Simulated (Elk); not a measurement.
BiO under changes of volume

One of the cells (21.630 Å³/atom); the others are scaled copies at fixed shape and fractional positions:

```
Bi O
1.0
     1.99990    1.15464    3.12233
    -1.99990    1.15464    3.12233
     0.00000   -2.30928    3.12233
Bi O
1 1
Direct
  0.00727 0.00727 0.00727
  0.26773 0.26773 0.26773
```

The cell comes from a database or a generator and needn't be the stable form of this composition.

* Program: Elk 11.2.3 (patched build)
* Functional: LDA
* Potentials or basis: APW+lo converged
* rgkmax: 10
* k mesh: 8 × 8 × 8
* Occupations: fermi-dirac, width 0.05 eV
* Spin: no spin polarisation

```csv
volume (Å³/atom),energy over the lowest point (meV/atom),largest force (eV/Å)
20.332,0.00,0.010
20.765,2.49,0.021
21.197,9.82,0.031
21.630,21.42,0.040
22.063,36.81,0.048
22.495,55.61,0.056
22.928,?,?
```

Q: What does the run at 22.928 Å³/atom give?

A: Energy over the lowest point 77.42 meV/atom; largest force 0.063 eV/Å.

Worked out: A Birch-Murnaghan fit of order 3 (a polynomial in V^(-2/3)) to the other rows has its minimum at 20.34 Å³/atom with B0 = V·E''(V) = 94 GPa and B' = 4.5 at fixed shape and positions, which overstates the stiffness. It gives 77.45 meV/atom at 22.928 Å³/atom, against the run's 77.42.

Energies are extrapolated to zero smearing.

Caveats: an odd number of electrons without spin polarisation forces a metal; a magnetic or distorted state may lie lower; some core charge leaks from the spheres.

Timing: 7 timed runs behind this (LDA equation of state; inputs of 2 atoms) needed 9.3 to 10 min of wall time each (median 9.8 min), on 2 threads of Arm Neoverse V2. Launch command: `OMP_NUM_THREADS=2 elk`. The hosts were shared, so the times are rough.
